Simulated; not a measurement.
# SnO2: a Sn vacancy, part 2 of 4

What does a Sn vacancy do to the electrons of SnO2? The defect is relaxed in a supercell and its densities are compared with the perfect crystal's.

DFT PBE, scalar-relativistic, plane waves, PAW. Earlier steps stand in the parts before.

### Step 4. The neutral defect

Contents of input.yaml:

```yaml
crystal:
  lattice:
    - [12.995588, 0.0, 0.0]
    - [0.0, 6.82894, 0.0]
    - [0.0, 0.0, 6.828042]
  atoms:
    - { symbol: Sn, position: [0.2503533821, 0.2472989562, 0.7500632405] }
    - { symbol: Sn, position: [0.4999520016, 0.7501940692, 0.2504453814] }
    - { symbol: Sn, position: [0.7496412305, 0.2526054626, 0.7506573066] }
    - { symbol: Sn, position: [-2.18686e-05, 0.2494395837, 0.7503217739] }
    - { symbol: Sn, position: [0.2489499967, 0.7498707163, 0.2498254922] }
    - { symbol: Sn, position: [0.5000014973, 0.2500401157, 0.750294421] }
    - { symbol: Sn, position: [0.750988454, 0.7500323287, 0.2507605632] }
    - { symbol: Sn, position: [0.1278865946, 0.2527503092, 0.2508715463] }
    - { symbol: Sn, position: [0.6240890321, 0.2519544759, 0.2501622791] }
    - { symbol: Sn, position: [0.3754528643, 0.7525324598, 0.7496041934] }
    - { symbol: Sn, position: [0.8766388994, 0.7455337431, 0.7231825031] }
    - { symbol: Sn, position: [0.3757976715, 0.2481599873, 0.250695309] }
    - { symbol: Sn, position: [0.8720411169, 0.2466783735, 0.2497978078] }
    - { symbol: Sn, position: [0.1232595305, 0.7532337059, 0.7753541344] }
    - { symbol: Sn, position: [0.6244599194, 0.7475663526, 0.7514364787] }
    - { symbol: O, position: [0.1261457509, 0.2491472536, 0.9430945509] }
    - { symbol: O, position: [0.3756212846, 0.7515680554, 0.4433566818] }
    - { symbol: O, position: [0.6244306716, 0.2512374496, 0.9434911764] }
    - { symbol: O, position: [0.8729725468, 0.749421623, 0.430519627], spin: 0.18 }
    - { symbol: O, position: [0.2526875321, 0.44193848, 0.2466204026] }
    - { symbol: O, position: [0.7494996888, 0.4438539793, 0.2447024714] }
    - { symbol: O, position: [0.0009428492, 0.9441418245, 0.7389062748] }
    - { symbol: O, position: [0.5005186258, 0.9439515578, 0.7509895271] }
    - { symbol: O, position: [0.1433900442, 0.7061539337, 0.4755140739], spin: 0.63 }
    - { symbol: O, position: [0.3753490281, 0.2507696018, 0.9438958753] }
    - { symbol: O, position: [0.6239294429, 0.7512979562, 0.4444952222] }
    - { symbol: O, position: [0.8738855611, 0.2524287143, 0.9425728444] }
    - { symbol: O, position: [0.2505179778, 0.0564718652, 0.2554903973] }
    - { symbol: O, position: [0.7470604387, 0.0585845534, 0.2538195103] }
    - { symbol: O, position: [-0.0008618922, 0.5554101939, 0.7611083979] }
    - { symbol: O, position: [0.4992170813, 0.5563349628, 0.7497341798] }
    - { symbol: O, position: [-0.0008579092, 0.429747027, 0.250250345], spin: 0.59 }
    - { symbol: O, position: [0.4996668571, 0.4433128547, 0.2514360093] }
    - { symbol: O, position: [0.2514859707, 0.9444195248, 0.7571372046] }
    - { symbol: O, position: [0.7494511272, 0.9438847723, 0.752766189], spin: 0.2 }
    - { symbol: O, position: [0.0010048916, 0.0709338161, 0.2497636229], spin: 0.57 }
    - { symbol: O, position: [0.5000918539, 0.0567202961, 0.2494318292] }
    - { symbol: O, position: [0.250419068, 0.5560403646, 0.7493847196], spin: 0.19 }
    - { symbol: O, position: [0.7482891653, 0.5554546951, 0.7414473257] }
    - { symbol: O, position: [0.1270423197, 0.7523840759, 0.0692511807], spin: 0.21 }
    - { symbol: O, position: [0.3754539608, 0.2496589179, 0.5572253227] }
    - { symbol: O, position: [0.6239966138, 0.7483452539, 0.05739614] }
    - { symbol: O, position: [0.873905562, 0.2506116997, 0.5574801776] }
    - { symbol: O, position: [0.1262226286, 0.2487665713, 0.5578298079] }
    - { symbol: O, position: [0.3757513846, 0.7491122626, 0.0564073512] }
    - { symbol: O, position: [0.624492068, 0.2486357233, 0.556879423] }
    - { symbol: O, position: [0.8553032575, 0.7957187656, 0.0221657139], spin: 0.64 }
magnetization:
  spin_polarized: true
basis:
  ecutwfc: 420
  fft_grid_basis: typed
kpoints:
  mp_grid: { grid: [1, 2, 2] }
hamiltonian:
  xc: pbe
  pseudopotentials: { kind: paw }
scf:
  occupations: { method: gaussian, width: 0.05 }
output:
  forces: true
  stress: false
  eigenvalues: true
  bader: true
  write_density: true
  volumetric_format: npy
  populations: true
```

The run is started by

```
dft run input.yaml --threads 4 --pin off --max-ram 10240MiB --backend cpu --events-out ev --progress --plain --runs-dir out
```

Log:

```text
Warning: RAYON_NUM_THREADS=4 ignored (pool sized by the plan → 4); use --threads N
Engine: dft, aarch64-unknown-linux-gnu
Pseudopotentials: kind: paw
Pseudopotential: Sn, paw, valence charge 14, recommended cutoff 420 eV (normal), Sn.paw
Pseudopotential: O, paw, valence charge 6, recommended cutoff 420 eV (normal), O.paw
Functional definition: PBE
  parameter kappa = 0.804
  parameter beta = 0.06672455060314922
  exchange = pbe_x(kappa = kappa, mu = beta*pi^2/3)
  correlation = pbe_c(beta = beta)
Crystal: 47 atoms, lattice volume = 605.962 Å³
Basis set: ecut = 420 eV, 11855 PW (Γ), exchange–correlation on 180×96×96 points (8 copies of the dense FFT grid, shifted against one another)
Bands: 250, of which v1, the nominal top of the filled ones, is band 201 counted from 1 (200 counted from 0)
Symmetry: 1 space group operations
Space group: P1 (ITA 1), of the structure as read, at distance tolerance 8.5e-5 Å
Magnetic group: BNS 1.1 (UNI 1), of the structure as read, at distance tolerance 8.5e-5 Å
k-points: 4
Non-local potential: Sn, projectors of the file, l = 0: 2, l = 1: 2, l = 2: 2, l = 3: 2
Non-local potential: O, projectors of the file, l = 0: 2, l = 1: 2, l = 2: 1
PAW form: soft (Blöchl's): semilocal exchange-correlation on the pseudo side does not see the compensation charge
PAW one-centre angular grid: Sn, 590 points (default); XC on 64 Gauss nodes
PAW one-centre angular grid: O, 110 points (default); XC on 64 Gauss nodes
Initial density: superposition of atomic densities (chi_scale 0.1, normalization cell, long waves kept (reshape's long-wave potential 0.74 eV rms))
Starting moments: Σ|m| = 3.21 μB on 8 of 47 sites
Initial wavefunctions: pseudopotential atomic-orbital guess
Functional: x = pbe(κ = 0.804, μ = 0.2195149727645171), c = pbe(β = 0.06672455060314922)
SCF iter   1: F=—  HF=-108517.242348 eV  |F-HF|=—  |Δ(HF+E_count)|=         —  Δρ=4.90e-2 (↑4.57e-2 ↓4.90e-2)  dr2=5.52e1  dr2_m=7.20e-1  M=2.793 μB ∫|m|=3.129 μB  β_m=0.30  ethr=3.10e-3  ⟨swp⟩=5.0  Hψ=7548  notcnv=0  defer=116
preconditioner: auto → Kerker (q_TF=auto, 2.548 Å⁻¹)  [metal: Δε(μ)=0.012 eV  Ē_g=19.362 eV  σ=0.050 eV  W_gap=0.14  n_scr=166 (ndim 8)  ℏωp=30.2 eV  f_vac=0.016  D(μ)=17.51/eV (n_scr^D=132)]
spin=Collinear: Kerker preconditioning applied to the charge; magnetization (m = ρ↑ − ρ↓) channel mixes plain (no charge-response kernel on spin).
SCF iter   2: F=—  HF=-108511.820728 eV  |F-HF|=—  |Δ(HF+E_count)|=    5.42e0  Δρ=3.70e-2 (↑3.00e-2 ↓3.70e-2)  dr2=2.23e1  dr2_m=9.58e-1  M=4.000 μB ∫|m|=4.210 μB  β_m=0.30  ethr=3.10e-3  ⟨swp⟩=2.0  Hψ=3064  notcnv=0  defer=338
SCF iter   3: F=—  HF=-108510.070344 eV  |F-HF|=—  |Δ(HF+E_count)|=    1.75e0  Δρ=2.74e-2 (↑2.15e-2 ↓2.74e-2)  dr2=1.34e1  dr2_m=6.56e-1  M=3.925 μB ∫|m|=4.181 μB  β_m=0.30  ethr=3.10e-3  ⟨swp⟩=2.0  Hψ=2365  notcnv=0  defer=339
[... 13 lines left out ...]
spin-set hold released at iteration 15 (site moments contracting): the magnetisation degrees of freedom join the quasi-Newton model from the next iteration; the mixer history was flushed
[... 13 lines left out ...]
SCF iter  29: F=—  HF=-108507.867950 eV  |F-HF|=—  |Δ(HF+E_count)|=   8.52e-8  Δρ=7.71e-6 (↑2.19e-6 ↓7.71e-6)  dr2=7.39e-7  dr2_m=5.61e-8  M=3.625 μB ∫|m|=4.009 μB  β_m=0.54  ethr=8.31e-11  ⟨swp⟩=2.0  Hψ=2576  notcnv=0  defer=342  recentre
SCF iter  30: F=—  HF=-108507.867950 eV  |F-HF|=—  |Δ(HF+E_count)|=   4.28e-8  Δρ=3.02e-6 (↑1.17e-6 ↓3.02e-6)  dr2=1.47e-7  dr2_m=8.30e-9  M=3.625 μB ∫|m|=4.009 μB  β_m=0.47  ethr=8.31e-11  ⟨swp⟩=2.0  Hψ=2572  notcnv=0  defer=342
SCF iter  31: F=-108507.867950 eV  HF=-108507.867950 eV  |F-HF|=3.65e-8  |Δ(HF+E_count)|=   1.31e-9  Δρ=1.28e-6 (↑7.54e-7 ↓1.28e-6)  dr2=5.48e-8  dr2_m=1.06e-9  M=3.625 μB ∫|m|=4.009 μB  ethr=2.49e-11  ⟨swp⟩=14.2  Hψ=9917  notcnv=0
SCF 1 converged in 31 iterations: F = -108507.867950 eV  dr2 = 5.48e-8
SCF converged after 31 iterations
Magnetization: 3.6250 μB (202.8125 up, 199.1875 down)
Absolute magnetization: 4.0094 μB (∫|ρ↑−ρ↓|, with the PAW one-centre terms)
Spin contamination: 0.0740 ħ² per cell (⟨S²⟩ above its minimum at these occupations)
Per-site moments (μB) at R_I (Å): [(-0.0010539421471148856, 0.8534467112362695), (-8.746202446913596e-5, 0.8589834629263756), (-0.0010216274848627292, 0.8535325073840416), (-0.0002665934932111922, 0.8606211455080397), (-0.0018115563912733204, 0.8281283479011693), (-3.7013249427803965e-5, 0.8608337555166007), (-0.001707909445322956, 0.8270154460268666), (-0.003365522017458846, 0.8514176310034988), (-0.00014923942566484654, 0.855204376165426), (-0.0004052321570480584, 0.85688366007195), (-0.0017991075530627925, 0.8246117016260592), (-0.00016426801985383363, 0.8565257551297238), (-0.0033652268916277905, 0.8503104914591086), (-0.0018634604610099908, 0.8280326203556526), (-0.0003965755109038853, 0.8569102629650002), (0.010853341559318911, 0.8596281943516295), (0.0003764158787625299, 0.8599187028924631), (-0.0025271740621547554, 0.8608337555166007), (0.18399881776389024, 0.8246117016260592), (0.020292052803602162, 0.8554204133580883), (0.0052151325725456, 0.8603689323424404), (0.011409889572009712, 0.8542161530110975), (-0.005190324391100684, 0.8603808824487499), (0.6337889443079557, 0.8599129836031385), (0.008743145590683907, 0.8624776654388083), (0.0026299574369967557, 0.8604819003136914), (0.009823295721122949, 0.8577811180759447), (0.006661245436697098, 0.8590871430933911), (0.01696775960878057, 0.8542499308543399), (0.009652364186952197, 0.8540897142475417), (-0.005223067329740965, 0.8607942846774641), (0.5853242016438249, 0.8514176310034988), (-0.003821993512164004, 0.8575863119107854), (0.01126622333955723, 0.8534467112362695), (0.19958872707109623, 0.8687878477907853), (0.5737534153622651, 0.8503104914591086), (-0.0038258558136967003, 0.8571967458163989), (0.19068605007240585, 0.8692675211538696), (0.007932762730319455, 0.8535325073840416), (0.20779621898884404, 0.8280326203556526), (-0.0016830540661128739, 0.8610924550933157), (-0.0005730193505863721, 0.8589834629263756), (0.011495378796049404, 0.8601259709347919), (0.009504843561146838, 0.8578830959942663), (0.0030663323806389385, 0.861384940307773), (0.008458892023351037, 0.8614798670217774), (0.6370949745992922, 0.8615157200365811)]
Free energy (F): -108507.867950 eV
Harris-Foulkes:  -108507.867950 eV  (|F-HF|=3.65e-8)
Internal energy: -108507.855965 eV  (E = F + TS)
E sigma→0 (E₀):  -108507.861958 eV
Entropy (-TS):   -0.011985 eV (-0.255 meV/atom)
Fermi energy:    7.814498 eV
--- Per-component energies (eV) ---
  E_band       = -1450.693479
  E_kinetic    = 8415.864343
  E_local      = -24950.139367  (includes V_loc(G=0)·N_el)
  E_nonlocal   = 1103.198142
  E_hartree    = 12552.923923
  E_xc         = -8039.292338
  E_vxc        = -4389.999504  (∫ρ·V_xc dr)
  E_paw        = -67274.495879  (= ΣΔE_a)
  E_vpaw       = -6735.537946  (= ΣTr[D̂ρ^β])
  E_aug_tail   = 0.078149  (compensation charges beyond the density's cutoff)
  E_ewald      = -30315.992938
  E_smearing   = -0.011985  (= −TS)
  E_closure    = 0.000000  (closes the sum)
  Σ components = -108507.867950   (vs F -108507.867950, Δ=0.00e0)
--- Forces (eV/Å), atoms counted from 1 ---
  atom   1  Sn     0.00173025     0.02888494    -0.00717262
  atom   2  Sn    -0.02628138    -0.01680838     0.00671818
  atom   3  Sn    -0.01925091    -0.01680372     0.01169027
  atom   4  Sn     0.02623741     0.02413573    -0.00237173
  atom   5  Sn    -0.01352216     0.01162413     0.00680174
  atom   6  Sn    -0.02077906     0.00833389     0.01267326
  atom   7  Sn     0.01595732     0.03041102    -0.04339626
  atom   8  Sn     0.01878498     0.04430629     0.00146359
  atom   9  Sn    -0.01832668     0.01122300    -0.00953159
  atom  10  Sn     0.01228157    -0.00700261    -0.02432960
  atom  11  Sn     0.03266208     0.01858933     0.03306896
  atom  12  Sn     0.00248194     0.01405958    -0.00959862
  atom  13  Sn     0.01205559     0.01443427    -0.02004532
  atom  14  Sn    -0.00987433     0.03218224     0.04880148
  atom  15  Sn    -0.04768105     0.00544265     0.00171953
  atom  16  O     -0.01940214     0.00704170    -0.01158886
  atom  17  O      0.00976590    -0.00257203     0.00395546
  atom  18  O      0.01683584     0.00267903    -0.00287937
  atom  19  O     -0.00703503     0.01005252    -0.02284110
  atom  20  O      0.00119609    -0.02821596    -0.00522154
  atom  21  O      0.00345071    -0.00706404     0.00031725
  atom  22  O     -0.00682832    -0.04398741     0.00023491
  atom  23  O      0.01647561    -0.00705373     0.00545987
  atom  24  O      0.01816856    -0.00167871     0.04915517
  atom  25  O      0.00116883     0.01326546    -0.00620489
  atom  26  O      0.02721699     0.00185098    -0.01623835
  atom  27  O     -0.00696628    -0.00325604     0.00795418
  atom  28  O     -0.00215629    -0.02467200     0.01062159
  atom  29  O     -0.00129261    -0.01921501     0.01091389
  atom  30  O     -0.01162818     0.01172375    -0.00699254
  atom  31  O      0.00778883    -0.01122737    -0.00238306
  atom  32  O     -0.01279621    -0.03463049     0.00527437
  atom  33  O      0.00817691     0.00390485     0.00940512
  atom  34  O     -0.03132800    -0.02339950     0.00770497
  atom  35  O      0.01186301     0.00964047    -0.03419924
  atom  36  O     -0.02698267     0.00777731    -0.00184258
  atom  37  O      0.01281152     0.01417054    -0.01147012
  atom  38  O     -0.00334720    -0.00575982     0.00074245
  atom  39  O      0.01896467     0.00155528     0.01357591
  atom  40  O      0.00286327    -0.01618409    -0.04993358
  atom  41  O     -0.01090047    -0.01106125     0.00274720
  atom  42  O      0.01847565     0.00128002     0.00754535
  atom  43  O      0.00305503    -0.00638958     0.00398992
  atom  44  O     -0.01314238    -0.01134409     0.01590890
  atom  45  O      0.01062783    -0.00103447     0.00542081
  atom  46  O      0.02112967    -0.00621109    -0.00136779
  atom  47  O     -0.02269231    -0.02299148     0.00575076
  max |Σ_I F_I| component: 1.24e-5 eV/Å
--- Band table (eV; the first three rows and the last of 8) ---
[... 4 lines left out ...]
--- Löwdin populations: 47 sites ---
  site symbol       q [e]    m [muB]
     0     Sn     12.2815    -0.0060
     1     Sn     12.2815    -0.0010
     2     Sn     12.2820    -0.0059
     3     Sn     12.2754    -0.0028
     4     Sn     12.2721    -0.0187
     5     Sn     12.2798    -0.0003
     6     Sn     12.2737    -0.0179
     7     Sn     12.2610    -0.0324
     8     Sn     12.2783    -0.0013
     9     Sn     12.2798    -0.0039
    10     Sn     12.2679    -0.0209
    11     Sn     12.2779    -0.0014
    12     Sn     12.2616    -0.0324
    13     Sn     12.2681    -0.0217
    14     Sn     12.2800    -0.0039
    15      O      6.7876     0.0126
    16      O      6.7925     0.0005
    17      O      6.7937    -0.0029
    18      O      6.7107     0.2129
    19      O      6.7835     0.0225
    20      O      6.7922     0.0055
    21      O      6.7771     0.0128
    22      O      6.7931    -0.0058
    23      O      6.5119     0.7337
    24      O      6.7907     0.0094
    25      O      6.7952     0.0025
    26      O      6.7839     0.0115
    27      O      6.7920     0.0071
    28      O      6.7840     0.0188
    29      O      6.7776     0.0108
    30      O      6.7929    -0.0058
    31      O      6.5423     0.6653
    32      O      6.7933    -0.0043
    33      O      6.7898     0.0130
    34      O      6.7175     0.2191
    35      O      6.5471     0.6524
    36      O      6.7936    -0.0043
    37      O      6.7214     0.2096
    38      O      6.7907     0.0093
    39      O      6.7020     0.2408
    40      O      6.7937    -0.0020
    41      O      6.7925    -0.0006
    42      O      6.7876     0.0133
    43      O      6.7845     0.0112
    44      O      6.7952     0.0030
    45      O      6.7908     0.0090
    46      O      6.5113     0.7365
  spilling = 0.004894 (of n_electrons = 402.000000)
--- Bader charges: 47 sites ---
  site symbol  charge [e]  shift [e]    m [muB]
     0     Sn      2.4655     0.0138    -0.0029
     1     Sn      2.4691     0.0139    -0.0005
     2     Sn      2.4646     0.0137    -0.0028
     3     Sn      2.4678     0.0131    -0.0011
     4     Sn      2.4708     0.0140    -0.0067
     5     Sn      2.4694     0.0138    -0.0001
     6     Sn      2.4688     0.0139    -0.0064
     7     Sn      2.4671     0.0141    -0.0158
     8     Sn      2.4704     0.0139    -0.0005
     9     Sn      2.4669     0.0136    -0.0014
    10     Sn      2.4563     0.0137    -0.0087
    11     Sn      2.4708     0.0139    -0.0005
    12     Sn      2.4661     0.0140    -0.0158
    13     Sn      2.4568     0.0139    -0.0089
    14     Sn      2.4666     0.0135    -0.0013
    15      O     -1.2231     0.0066     0.0111
    16      O     -1.2259     0.0067    -0.0003
    17      O     -1.2314     0.0068    -0.0028
    18      O     -1.0534     0.0071     0.2088
    19      O     -1.2140     0.0069     0.0211
    20      O     -1.2262     0.0069     0.0050
    21      O     -1.2068     0.0068     0.0117
    22      O     -1.2305     0.0069    -0.0057
    23      O     -0.7999     0.0046     0.7132
    24      O     -1.2265     0.0067     0.0093
    25      O     -1.2272     0.0065     0.0025
    26      O     -1.2167     0.0067     0.0098
    27      O     -1.2260     0.0069     0.0065
    28      O     -1.2148     0.0069     0.0176
    29      O     -1.2077     0.0068     0.0098
    30      O     -1.2302     0.0069    -0.0057
    31      O     -0.8335     0.0049     0.6437
    32      O     -1.2309     0.0069    -0.0041
    33      O     -1.2256     0.0068     0.0115
    34      O     -1.1250     0.0056     0.2142
    35      O     -0.8403     0.0050     0.6311
    36      O     -1.2313     0.0069    -0.0042
    37      O     -1.1306     0.0057     0.2046
    38      O     -1.2270     0.0068     0.0079
    39      O     -1.0416     0.0070     0.2358
    40      O     -1.2314     0.0069    -0.0019
    41      O     -1.2262     0.0067    -0.0013
    42      O     -1.2233     0.0066     0.0117
    43      O     -1.2175     0.0067     0.0094
    44      O     -1.2273     0.0065     0.0029
    45      O     -1.2268     0.0068     0.0090
    46      O     -0.7982     0.0045     0.7160
  estimated error of the sums over rays = 6.1e-4 e
```

It took 4.7 min on 4 threads of Arm Neoverse N1, shared host; peak memory 3.1 GiB.

Spin density, up less down.

Spin density, up less down in a lattice plane of the grid's cell (edges 13.00 and 6.83 Å, at 0.245 of the third edge), which holds Sn and O.

Ten even steps from '0' (-0.01 e/Å³) to '9' (1.05 e/Å³):
```
000000000000000000000000
000000000000000000000000
000000000000000000000000
000000000000000000000000
710000000000000000000001
900000000000000000000000
000000000000000000000000
000000000000000000000000
900000000000000000000000
710000000000000000000001
```
Columns run along the first of these edges and rows up along the second, over one cell in 24 and 10 even steps from the bottom left corner. Atoms in the plane (fractional): Sn at (0.50, 0.75), Sn at (0.25, 0.75), Sn at (0.75, 0.75), Sn at (0.13, 0.25), Sn at (0.62, 0.25), Sn at (0.38, 0.25), Sn at (0.87, 0.25), O at (0.25, 0.44), O at (0.75, 0.44), O at (0.25, 0.06), O at (0.75, 0.06), O at (1.00, 0.43), O at (0.50, 0.44), O at (0.00, 0.07), O at (0.50, 0.06).

What does the spin density show?

The supercell carries 3.6 μB.
The unpaired spin is localised: about 85 % lies on the atoms within 3.2 Å of the site, which are 15 % of all atoms; mostly on two O atoms 2.4 Å from the site (40 % together), two O atoms 2.2 Å from the site (35 % together), two O atoms 2.0 Å from the site (10 % together) and two O atoms 4.9 Å from the site (10 % together).

Density of the defect cell less that of the perfect one in a lattice plane of the grid's cell (edges 13.00 and 6.83 Å, at 0.245 of the third edge), which holds Sn and O.

Values in e/Å³, 6 rows by 12 columns:
```
-4.09 -0.16 -0.01  0.02 -0.01  0.00  0.01  0.00 -0.01  0.03 -0.01 -0.17
-4.09 -0.16  0.00  0.05 -0.01  0.00 -0.04  0.00 -0.01  0.02 -0.02 -0.17
-1.48 -0.05 -0.02 -0.07  0.02  0.00 -0.03  0.00  0.01  0.09 -0.01 -0.04
 0.44 -0.09  0.29  0.07 -0.09 -0.01  0.01  0.12  0.00  0.00  0.07 -0.24
 0.47 -0.22  0.09  0.00  0.01  0.11  0.01 -0.01 -0.10  0.07  0.32 -0.07
-1.54 -0.04 -0.01  0.00  0.00  0.00 -0.02  0.00  0.02 -0.16 -0.02 -0.05
```
Columns run along the first of these edges and rows up along the second, over one cell in 12 and 6 even steps from the bottom left corner. Atoms in the plane (fractional): Sn at (0.50, 0.75), Sn at (0.25, 0.75), Sn at (0.75, 0.75), Sn at (0.13, 0.25), Sn at (0.62, 0.25), Sn at (0.38, 0.25), Sn at (0.87, 0.25), O at (0.25, 0.44), O at (0.75, 0.44), O at (0.25, 0.06), O at (0.75, 0.06), O at (1.00, 0.43), O at (0.50, 0.44), O at (0.00, 0.07), O at (0.50, 0.06).

(Continued in part 3 of 4.)
